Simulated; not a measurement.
# AsRu: one candidate of a structure search, part 2 of 2

Aim: relax a trial structure of AsRu and see where it ends.

DFT PBE, scalar-relativistic, plane waves, PAW.

## (4) Spin check on a coarse mesh

input.yaml reads:

```yaml
crystal:
  lattice:
    - [0.0, 2.736058984, 2.736058984]
    - [2.736058984, 0.0, 2.736058984]
    - [2.736058984, 2.736058984, 0.0]
  atoms:
    - { symbol: As, position: [0.25, 0.25, 0.25] }
    - { symbol: Ru, position: [0.0, 0.0, 0.0], spin: 1.0 }
basis:
  ecutwfc: 420
kpoints:
  mp_grid: { grid: [6, 6, 6] }
hamiltonian:
  xc: pbe
scf:
  occupations: { method: gaussian, width: 0.1 }
  lower_state_search: "off"
output:
  forces: true
  stress: true
  eigenvalues: true
  populations: true
magnetization:
  spin_polarized: true
```

Started as:

```console
dft run input.yaml --threads 1 --pin off --max-ram 2048MiB --backend cpu --events-out ev --progress --plain --runs-dir out
```

The log of the run (excerpt; [...] marks lines left out):

```text
[...]
SCF converged after 15 iterations
Magnetization: 0.0000 μB (15.5000 up, 15.5000 down)
Absolute magnetization: 0.0000 μB (∫|ρ↑−ρ↓|, with the PAW one-centre terms)
Spin contamination: 0.0000 ħ² per cell (⟨S²⟩ above its minimum at these occupations)
Per-site moments (μB) at R_I (Å): [(-3.403804603621311e-8, 0.9774173418886144), (5.530878202229908e-8, 0.9774173418886144)]
Free energy (F): -10734.550052 eV
[...]
E sigma→0 (E₀):  -10734.545962 eV
Entropy (-TS):   -0.008180 eV (-4.090 meV/atom)
Fermi energy:    12.245809 eV
[...]
--- Forces (eV/Å), atoms counted from 1 ---
  atom   1  As    -0.00000000     0.00000000     0.00000000
  atom   2  Ru     0.00000000    -0.00000000     0.00000000
[...]
--- Stress (GPa, compression-positive) ---
       -0.050392       0.000000       0.000000
        0.000000      -0.050392      -0.000000
        0.000000      -0.000000      -0.050392
  P = ⅓ Tr σ = -0.0504 GPa (-0.504 kbar)
--- Band table (eV; the first three rows and the last of 32) ---
  k-point 0 ↑: bands = ["-59.8979", "-29.9705", "-29.9705", "-29.9705", "-23.3121", "-23.3121", "-23.3121", "-23.3112", "-23.3112", "0.0829", "8.2183", "8.2183", "8.2183", "10.9064", "10.9064", "16.0617", "17.6042", "17.6042", "17.6042", "20.7360"]
[...]
--- Löwdin populations: 2 sites ---
  site symbol       q [e]    m [muB]
     0     As     14.8760     0.0000
     1     Ru     16.0012     0.0000
  spilling = 0.003962 (of n_electrons = 31.000000)
```

It took 3.7 s on 1 thread of Intel Xeon Platinum 8488C (Sapphire Rapids), shared host; peak memory 0.36 GiB.

Site by site:

```tsv
atom	Löwdin electrons
As1	14.88
Ru2	16.00
```

The same cell is solved with trial moments on Ru. The largest site moment that stays is 0.00 μB and the cell's total 0.00 μB. The workflow keeps spin only above 0.25 μB on a site, so the next run goes without spin.

## (5) Final relaxation

The end of the coarse run is made exact in the group found at a tolerance of 0.06 Å and reduced to its primitive cell.

input.yaml reads:

```yaml
crystal:
  lattice:
    - [0.0, 2.736058984, 2.736058984]
    - [2.736058984, 0.0, 2.736058984]
    - [2.736058984, 2.736058984, 0.0]
  atoms:
    - { symbol: As, position: [0.25, 0.25, 0.25] }
    - { symbol: Ru, position: [0.0, 0.0, 0.0] }
basis:
  ecutwfc: 420
kpoints:
  mp_grid: { grid: [18, 18, 18] }
hamiltonian:
  xc: pbe
scf:
  occupations: { method: gaussian, width: 0.1 }
output:
  forces: true
  stress: true
  eigenvalues: true
relax:
  adjacent_minimum: "off"
  f_tol: 0.01
  max_steps: 80
  cell: { stress_tol: 0.05 }
```

Started as:

```console
dft run input.yaml --threads 1 --pin off --max-ram 2048MiB --backend cpu --events-out ev --progress --plain --runs-dir out
```

The log of the run (excerpt; [...] marks lines left out):

```text
Warning: RAYON_NUM_THREADS=1 ignored (pool sized by the plan → 1); use --threads N
[...]
Pseudopotentials: kind: paw
Pseudopotential: As, paw, valence charge 15, recommended cutoff 420 eV (normal), As.paw
Pseudopotential: Ru, paw, valence charge 16, recommended cutoff 420 eV (normal), Ru.paw
Functional definition: PBE
[...]
Crystal: 2 atoms, lattice volume = 40.964 Å³
Basis set: ecut = 420 eV, 821 PW (Γ), exchange–correlation on 54×54×54 points (8 copies of the dense FFT grid, shifted against one another)
Bands: 20, of which v1, the nominal top of the filled ones, is band 16 counted from 1 (15 counted from 0)
Symmetry: 24 space group operations
Space group: F-43m (ITA 216), of the structure as read, at distance tolerance 3.4e-5 Å
k-points: 195 of 5832 (time reversal used)
[...]
        0.000000       0.005314       0.000000
        0.000000       0.000000       0.005314
  P = ⅓ Tr σ = 0.0053 GPa (0.053 kbar)
--- Band table (eV; the first three rows and the last of 195) ---
  k-point 0: bands = ["-59.8889", "-29.9618", "-29.9618", "-29.9618", "-23.3049", "-23.3049", "-23.3049", "-23.3039", "-23.3039", "0.0882", "8.2243", "8.2243", "8.2243", "10.9148", "10.9148", "16.0723", "17.6163", "17.6163", "17.6163", "20.7481"]
[...]
--- Relaxed structure (2 steps of the walk, 2 accepted, 1 SCFs on fresh bases) ---
  F+E_penalty+E_count = -10734.54149619 eV   max|allowed force component| = 4.799e-17 eV/Å   (the final SCF, on the basis selected at the relaxed cell)
  cell:  # Å, volume = 40.9416 Å³
    - [8.407363854277724e-34, 2.7355508914002598, 2.7355508914002598]
    - [2.7355508914002598, -2.0126719529937577e-33, 2.7355508914002598]
    - [2.7355508914002598, 2.7355508914002598, -2.8534083384215302e-33]
  atoms:
    - { symbol: As, position: [0.25, 0.25, 0.25] }
    - { symbol: Ru, position: [2.566326102607076e-34, -3.534197661304602e-34, -3.974139278894386e-34] }
```

It took 46 s on 1 thread of Intel Xeon Platinum 8488C (Sapphire Rapids), shared host; peak memory 0.53 GiB.

Relaxation path:

```
step  energy from step 1 (eV/cell)  largest force component (eV/Å)  pressure (GPa)  volume (Å³)
   1                        0.0000                          0.0000           -0.06        40.96
   2                        0.0000                          0.0000            0.01        40.94
   3                        0.0000                          0.0000            0.01        40.94
```

Step 1 is the start. Step 3 repeats the geometry before it on a plane-wave basis chosen anew for that cell, so its energy need not be comparable with the rows above.

Lengths and angles in the start's conventional setting:

|  | before | after | change |
| --- | --- | --- | --- |
| a (Å) | 5.472 | 5.471 | 0.0 % |
| b (Å) | 5.472 | 5.471 | 0.0 % |
| c (Å) | 5.472 | 5.471 | 0.0 % |
| volume (Å³/atom) | 20.48 | 20.47 | -0.1 % |
| shortest distance (Å) | 2.369 | 2.369 | 0.0 % |
| space group (0.01 Å) | F-43m | F-43m | same |

The run keeps the 24 symmetry operations of the start, so it could not have lowered the symmetry.

## (6) Changed: lower_state_search off

input.yaml reads:

```yaml
crystal:
  lattice:
    - [0.0, 2.7355508914, 2.7355508914]
    - [2.7355508914, 0.0, 2.7355508914]
    - [2.7355508914, 2.7355508914, 0.0]
  atoms:
    - { symbol: As, position: [0.25, 0.25, 0.25] }
    - { symbol: Ru, position: [0.0, 0.0, 0.0] }
basis:
  ecutwfc: 420
kpoints:
  mp_grid: { grid: [18, 18, 18] }
hamiltonian:
  xc: pbe
scf:
  occupations: { method: gaussian, width: 0.1 }
  lower_state_search: "off"
output:
  forces: true
  eigenvalues: true
  stress: true
```

Started as:

```console
dft run input.yaml --threads 1 --pin off --max-ram 2048MiB --backend cpu --events-out ev --progress --plain --runs-dir out
```

The log of the run (excerpt; [...] marks lines left out):

```text
Warning: RAYON_NUM_THREADS=1 ignored (pool sized by the plan → 1); use --threads N
[...]
Pseudopotentials: kind: paw
Pseudopotential: As, paw, valence charge 15, recommended cutoff 420 eV (normal), As.paw
Pseudopotential: Ru, paw, valence charge 16, recommended cutoff 420 eV (normal), Ru.paw
Functional definition: PBE
[...]
Crystal: 2 atoms, lattice volume = 40.942 Å³
Basis set: ecut = 420 eV, 821 PW (Γ), exchange–correlation on 54×54×54 points (8 copies of the dense FFT grid, shifted against one another)
Bands: 20, of which v1, the nominal top of the filled ones, is band 16 counted from 1 (15 counted from 0)
Symmetry: 24 space group operations
Space group: F-43m (ITA 216), of the structure as read, at distance tolerance 3.4e-5 Å
k-points: 195 of 5832 (time reversal used)
[...]
SCF iter   1: F=—  HF=-10734.540274 eV  |F-HF|=—  |Δ(HF+E_count)|=         —  Δρ=2.02e-3  dr2=8.68e-4  ethr=1.77e-3  ⟨swp⟩=5.7  Hψ=17573  notcnv=0
[...]
SCF iter   6: F=-10734.541496 eV  HF=-10734.541496 eV  |F-HF|=7.46e-11  |Δ(HF+E_count)|=   3.01e-8  Δρ=3.07e-6  dr2=4.20e-9  ethr=3.23e-10  ⟨swp⟩=5.1  Hψ=13208  notcnv=0
[...]
SCF converged after 6 iterations
Free energy (F): -10734.541496 eV
[...]
E sigma→0 (E₀):  -10734.538843 eV
Entropy (-TS):   -0.005306 eV (-2.653 meV/atom)
Fermi energy:    12.202219 eV
[...]
--- Forces (eV/Å), atoms counted from 1 ---
  atom   1  As    -0.00000000     0.00000000     0.00000000
  atom   2  Ru     0.00000000     0.00000000     0.00000000
[...]
--- Stress (GPa, compression-positive) ---
        0.005247       0.000000       0.000000
       -0.000000       0.005247      -0.000000
        0.000000      -0.000000       0.005247
  P = ⅓ Tr σ = 0.0052 GPa (0.052 kbar)
--- Band table (eV; the first three rows and the last of 195) ---
  k-point 0: bands = ["-59.8888", "-29.9618", "-29.9618", "-29.9618", "-23.3050", "-23.3050", "-23.3050", "-23.3040", "-23.3040", "0.0882", "8.2243", "8.2243", "8.2243", "10.9148", "10.9148", "16.0723", "17.6163", "17.6163", "17.6163", "20.7481"]
[...]
```

Run time: 7.8 s. Hardware: 1 thread of Intel Xeon Platinum 8488C (Sapphire Rapids), shared host; peak memory 0.5 GiB.

```tsv
run	ending	energy change	pressure (GPa)	gap (eV)	force (eV/Å)	cycles	time
step 5	converged	0	0.0	0.00	0.00	-	46 s
variant	converged	0.0 meV/atom	0.0	0.00	0.00	6	7.8 s
```

The changed input (search for lower states) leaves the energy the same to the digits printed.

## (7) Outcome

What follows sums up all 2 parts. Changes of volume or cell count from the first structure of part 1.

| quantity | value |
| --- | --- |
| symmetry at the end (tolerance 0.05 Å) | space group F-43m (No. 216) |
| conventional cell | a = 5.471 Å, b = 5.471 Å, c = 5.471 Å, α = 90.00°, β = 90.00°, γ = 90.00° |
| volume | 20.47 Å³/atom |
| energy over the elements | +0.14 eV/atom |
| gap on the mesh | none (metal) |

**Reading.** The space group F-43m (No. 216) is kept, and the volume per atom shrinks by 4.4 % from the first guess. The formation energy is positive, so the separate elements lie lower. No finished test with a distortion of lower symmetry is shown, so the end may be a saddle point. Other magnetic orders were not searched.
